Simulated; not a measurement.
Program: an electronic-structure code.

input.yaml

```yaml
crystal:
  lattice:
    - [8.707986, 0.0, 0.0]
    - [0.0, 8.707986, 0.0]
    - [0.0, 0.0, 8.707986]
  atoms:
    - { symbol: Si, position: [0.63927307, 0.109401, 0.10717641] }
    - { symbol: C, position: [0.49970167, -0.00452529, -0.0036405] }
    - { symbol: Si, position: [0.87344163, 0.37455364, 0.12282574] }
    - { symbol: C, position: [0.75316584, 0.24903498, -0.00358033] }
    - { symbol: Si, position: [0.87365349, 0.12092893, 0.37744902] }
    - { symbol: C, position: [0.75337179, -0.00465084, 0.2489808] }
    - { symbol: Si, position: [0.12498976, 0.12129785, 0.12266789] }
    - { symbol: C, position: [-9.458e-05, -0.00183292, -0.00061943] }
    - { symbol: Si, position: [0.33899303, 0.4097581, 0.10032179] }
    - { symbol: C, position: [0.24360867, 0.24772073, -0.00375881] }
    - { symbol: Si, position: [0.62744062, 0.62373674, 0.12268057] }
    - { symbol: C, position: [0.50103807, 0.50510156, -0.0037489] }
    - { symbol: Si, position: [0.87878967, 0.86992053, 0.1212992] }
    - { symbol: C, position: [0.75056762, 0.74879929, -0.00060329] }
    - { symbol: Si, position: [0.35836183, 0.10719259, 0.39084495] }
    - { symbol: C, position: [0.24646753, -0.00539952, 0.24953174] }
    - { symbol: Si, position: [0.64156611, 0.39042432, 0.39088166] }
    - { symbol: P, position: [0.48784246, 0.26095939, 0.2446158] }
    - { symbol: Si, position: [0.8782127, 0.62459761, 0.37453761] }
    - { symbol: C, position: [0.75410778, 0.50226484, 0.24954005] }
    - { symbol: Si, position: [0.62533075, 0.12339893, 0.6251783] }
    - { symbol: C, position: [0.50078735, -0.00360389, 0.50253011] }
    - { symbol: Si, position: [0.87507316, 0.37236776, 0.62681063] }
    - { symbol: C, position: [0.75231523, 0.24796068, 0.50256116] }
    - { symbol: Si, position: [0.87560168, 0.12191346, 0.87384763] }
    - { symbol: C, position: [0.75038624, -0.00164474, 0.74845102] }
    - { symbol: Si, position: [0.13083521, 0.6178678, 0.11216192] }
    - { symbol: C, position: [-0.00270819, 0.49633412, -0.00269306] }
    - { symbol: Si, position: [0.37417944, 0.87525112, 0.12280539] }
    - { symbol: C, position: [0.25239627, 0.75140599, -0.00268906] }
    - { symbol: Si, position: [0.11048822, 0.35899866, 0.38983736] }
    - { symbol: C, position: [-0.00044863, 0.24812023, 0.24748471] }
    - { symbol: Si, position: [0.38974309, 0.63828411, 0.3898832] }
    - { symbol: Si, position: [0.62782859, 0.87504704, 0.37744028] }
    - { symbol: C, position: [0.50062022, 0.7491563, 0.24749242] }
    - { symbol: Si, position: [0.12122927, 0.12096434, 0.6267236] }
    - { symbol: C, position: [0.00042946, -0.0031682, 0.49871585] }
    - { symbol: Si, position: [0.37439695, 0.37435589, 0.62842206] }
    - { symbol: C, position: [0.24773277, 0.24934042, 0.50638396] }
    - { symbol: Si, position: [0.62779517, 0.62751523, 0.62673441] }
    - { symbol: C, position: [0.49940955, 0.50103884, 0.50641225] }
    - { symbol: Si, position: [0.87490773, 0.87383888, 0.62355444] }
    - { symbol: C, position: [0.75193106, 0.74829651, 0.49872421] }
    - { symbol: Si, position: [0.37540204, 0.12357775, 0.87566588] }
    - { symbol: C, position: [0.25005918, -0.00112899, 0.74825991] }
    - { symbol: Si, position: [0.6251269, 0.37332414, 0.87565061] }
    - { symbol: C, position: [0.50014408, 0.24857655, 0.75073756] }
    - { symbol: Si, position: [0.87344354, 0.62474279, 0.87466789] }
    - { symbol: C, position: [0.74986041, 0.4986591, 0.74825793] }
    - { symbol: Si, position: [0.12411387, 0.87050481, 0.3745389] }
    - { symbol: C, position: [0.00757212, 0.74113329, 0.24725211] }
    - { symbol: Si, position: [0.12585826, 0.6228747, 0.62716901] }
    - { symbol: C, position: [0.00144562, 0.49982863, 0.50200464] }
    - { symbol: Si, position: [0.37635991, 0.87364941, 0.6268203] }
    - { symbol: C, position: [0.24889648, 0.7473037, 0.50203804] }
    - { symbol: Si, position: [0.12159131, 0.37312404, 0.87146508] }
    - { symbol: C, position: [-0.0017289, 0.24693956, 0.74871833] }
    - { symbol: Si, position: [0.37560804, 0.62709937, 0.87147138] }
    - { symbol: C, position: [0.2498481, 0.49888065, 0.7508142] }
    - { symbol: Si, position: [0.62685422, 0.87306564, 0.87382064] }
    - { symbol: C, position: [0.50178894, 0.75043451, 0.74872368] }
    - { symbol: Si, position: [0.12398519, 0.87526664, 0.87467487] }
    - { symbol: C, position: [-0.00011844, 0.7488479, 0.74973797] }
magnetization:
  spin_polarized: true
basis:
  ecutwfc: 420.0
kpoints:
  mp_grid: { grid: [1, 1, 1] }
hamiltonian:
  xc: pbe
  pseudopotentials: { kind: paw, paw: { folder: soft_1 } }
scf:
  occupations: { method: gaussian, width: 0.05 }
  lower_state_search: "off"
  max_iter: 75
neb:
  images: 0
  f_tol: 0.03
  initial_path: idpp
  max_iterations: 8
  final_atoms:
    - { symbol: Si, position: [0.61919542, 0.13080458, 0.11225152] }
    - { symbol: C, position: [0.497364, -0.00259644, -0.00238499] }
    - { symbol: Si, position: [0.87646906, 0.37435192, 0.12325749] }
    - { symbol: C, position: [0.75259644, 0.252636, -0.00238499] }
    - { symbol: Si, position: [0.87166535, 0.12431355, 0.37497475] }
    - { symbol: C, position: [0.74226323, 0.00773677, 0.24770814] }
    - { symbol: Si, position: [0.12248366, 0.12506921, 0.12308266] }
    - { symbol: C, position: [-0.00071171, 4.334e-05, -0.00025099] }
    - { symbol: Si, position: [0.41094384, 0.33905616, 0.10063742] }
    - { symbol: C, position: [0.24882904, 0.24377926, -0.00344407] }
    - { symbol: Si, position: [0.62493079, 0.62751634, 0.12308266] }
    - { symbol: C, position: [0.50622074, 0.50117096, -0.00344407] }
    - { symbol: Si, position: [0.87107475, 0.87892525, 0.1217107] }
    - { symbol: C, position: [0.74995666, 0.75071171, -0.00025099] }
    - { symbol: Si, position: [0.36010435, 0.11058366, 0.39022893] }
    - { symbol: C, position: [0.2492456, -0.00040355, 0.24799281] }
    - { symbol: Si, position: [0.63941634, 0.38989565, 0.39022893] }
    - { symbol: P, position: [0.26197885, 0.48802115, 0.24503913] }
    - { symbol: Si, position: [0.87625303, 0.62797487, 0.37791886] }
    - { symbol: C, position: [0.75040355, 0.5007544, 0.24799281] }
    - { symbol: Si, position: [0.62396871, 0.12603129, 0.62751514] }
    - { symbol: C, position: [0.50094882, 0.00150702, 0.50239444] }
    - { symbol: Si, position: [0.87472762, 0.37654703, 0.62719635] }
    - { symbol: C, position: [0.74849298, 0.24905118, 0.50239444] }
    - { symbol: Si, position: [0.87638599, 0.12414622, 0.87501289] }
    - { symbol: C, position: [0.75000093, -9.3e-07, 0.75009454] }
    - { symbol: Si, position: [0.11066175, 0.63933825, 0.10758264] }
    - { symbol: C, position: [-0.00329372, 0.49987175, -0.00327095] }
    - { symbol: Si, position: [0.37564808, 0.87353094, 0.12325749] }
    - { symbol: C, position: [0.25012825, 0.75329372, -0.00327095] }
    - { symbol: Si, position: [0.10829202, 0.35849867, 0.39128507] }
    - { symbol: C, position: [-0.00422635, 0.24661818, 0.24991395] }
    - { symbol: Si, position: [0.39150133, 0.64170798, 0.39128507] }
    - { symbol: Si, position: [0.62568645, 0.87833465, 0.37497475] }
    - { symbol: C, position: [0.50338182, 0.75422635, 0.24991395] }
    - { symbol: Si, position: [0.122019, 0.12143478, 0.62708487] }
    - { symbol: C, position: [-0.00207312, 0.00061448, 0.49909295] }
    - { symbol: Si, position: [0.37549103, 0.37450897, 0.62876777] }
    - { symbol: C, position: [0.25045268, 0.24788269, 0.50672669] }
    - { symbol: Si, position: [0.62856522, 0.627981, 0.62708487] }
    - { symbol: C, position: [0.50211731, 0.49954732, 0.50672669] }
    - { symbol: Si, position: [0.87494499, 0.87505501, 0.62389576] }
    - { symbol: C, position: [0.74938552, 0.75207312, 0.49909295] }
    - { symbol: Si, position: [0.37415698, 0.12175598, 0.87179447] }
    - { symbol: C, position: [0.2479927, -0.0015379, 0.74905331] }
    - { symbol: Si, position: [0.62824402, 0.37584302, 0.87179447] }
    - { symbol: C, position: [0.49997533, 0.25002467, 0.75111301] }
    - { symbol: Si, position: [0.87426813, 0.62699089, 0.87420509] }
    - { symbol: C, position: [0.7515379, 0.5020073, 0.74905331] }
    - { symbol: Si, position: [0.12202513, 0.87374697, 0.37791886] }
    - { symbol: C, position: [-0.00350518, 0.75350518, 0.24944563] }
    - { symbol: Si, position: [0.12445231, 0.62554769, 0.62549308] }
    - { symbol: C, position: [-0.00251977, 0.50091053, 0.5030003] }
    - { symbol: Si, position: [0.37345297, 0.87527238, 0.62719635] }
    - { symbol: C, position: [0.24908947, 0.75251977, 0.5030003] }
    - { symbol: Si, position: [0.12476839, 0.37557274, 0.87590731] }
    - { symbol: C, position: [-3.346e-05, 0.25022096, 0.74872828] }
    - { symbol: Si, position: [0.37442726, 0.62523161, 0.87590731] }
    - { symbol: C, position: [0.2496719, 0.5003281, 0.75093527] }
    - { symbol: Si, position: [0.62585378, 0.87361401, 0.87501289] }
    - { symbol: C, position: [0.49977904, 0.75003346, 0.74872828] }
    - { symbol: Si, position: [0.12300911, 0.87573187, 0.87420509] }
    - { symbol: C, position: [-0.00053631, 0.75053631, 0.74881089] }
  order_check: true
```

Command:

```bash
$ dft run input.yaml --threads 4 --pin off --max-ram 10240MiB --backend cpu --events-out ev --progress --plain --runs-dir out
```

What does the program answer?

The input was rejected before any iteration.

```
Error: invalid value for `neb.images`: must be ≥ 1; got 0
```

Cost: the PBE path search behind this (63 atoms in its input) lasted 0.03 s of wall time on 4 threads of Arm Neoverse V1. The host was shared, and the program was a development build.
